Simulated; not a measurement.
Crystal: CoMo.

```
CELL_PARAMETERS angstrom
2.69493 0.00000 0.00000
-1.34746 2.33388 0.00000
0.00000 0.00000 4.18362
ATOMIC_POSITIONS crystal
Mo 0.33333 0.66667 0.00000
Co 0.66667 0.33333 0.50000
```

The cell comes from a database or a generator and needn't be the stable form of this composition.

```yaml
Program: an electronic-structure code
Task: relaxation of cell and atoms
Functional: PBE
Dispersion: D3(BJ)
Potentials_or_basis: built-in PAW
Cutoff: "420 eV (not typed: the program's choice for these potentials)"
k_mesh: 11 × 11 × 7
Occupations: fermi-dirac, width 0.05 eV
Spin: collinear spin, ferromagnetic start
Starting_moments: "[1.0, 2.0] μB"
```

At the start: volume 13.16 Å³/atom.

Question: How do energy, volume and symmetry change on relaxing?

Answer: It ends after 5 steps and the volume is 12.88 Å³/atom (-2.1 %); space group P-6m2 (No. 187, to 0.05 Å); moment 0.52 μB per cell.

Step by step:
```csv
step,energy change (eV),largest force (eV/Å),volume (Å³)
1,0.0000,0.0000,26.31
2,-0.0091,0.0000,25.53
3,-0.0108,0.0000,25.76
4,-0.0108,0.0000,25.76
5,-0.0105,0.0000,25.76
```

Final structure:
```
CELL_PARAMETERS angstrom
2.66792 0.00000 0.00000
-1.33396 2.31049 0.00000
0.00000 0.00000 4.17822
ATOMIC_POSITIONS crystal
Mo 0.33333 0.66667 0.00000
Co 0.66667 0.33333 0.50000
```

Caveat: the plane-wave basis is chosen anew once the cell has moved, so the energies of steps on either side of that aren't comparable; pairwise dispersion overbinds metals, which lowers pressure and volume.

Cost: the PBE+D3(BJ) cell relaxation behind this (2 atoms in its input) took 59 s of wall time on 2 threads of Intel Xeon at 2.5 GHz (Skylake/Cascade Lake), with a peak memory of 0.42 GiB. The command was `dft run input.yaml --threads 2 --pin off --max-ram 5632MiB --backend cpu --events-out ev --progress --plain --runs-dir out`. The host was shared, and the program was a development build.
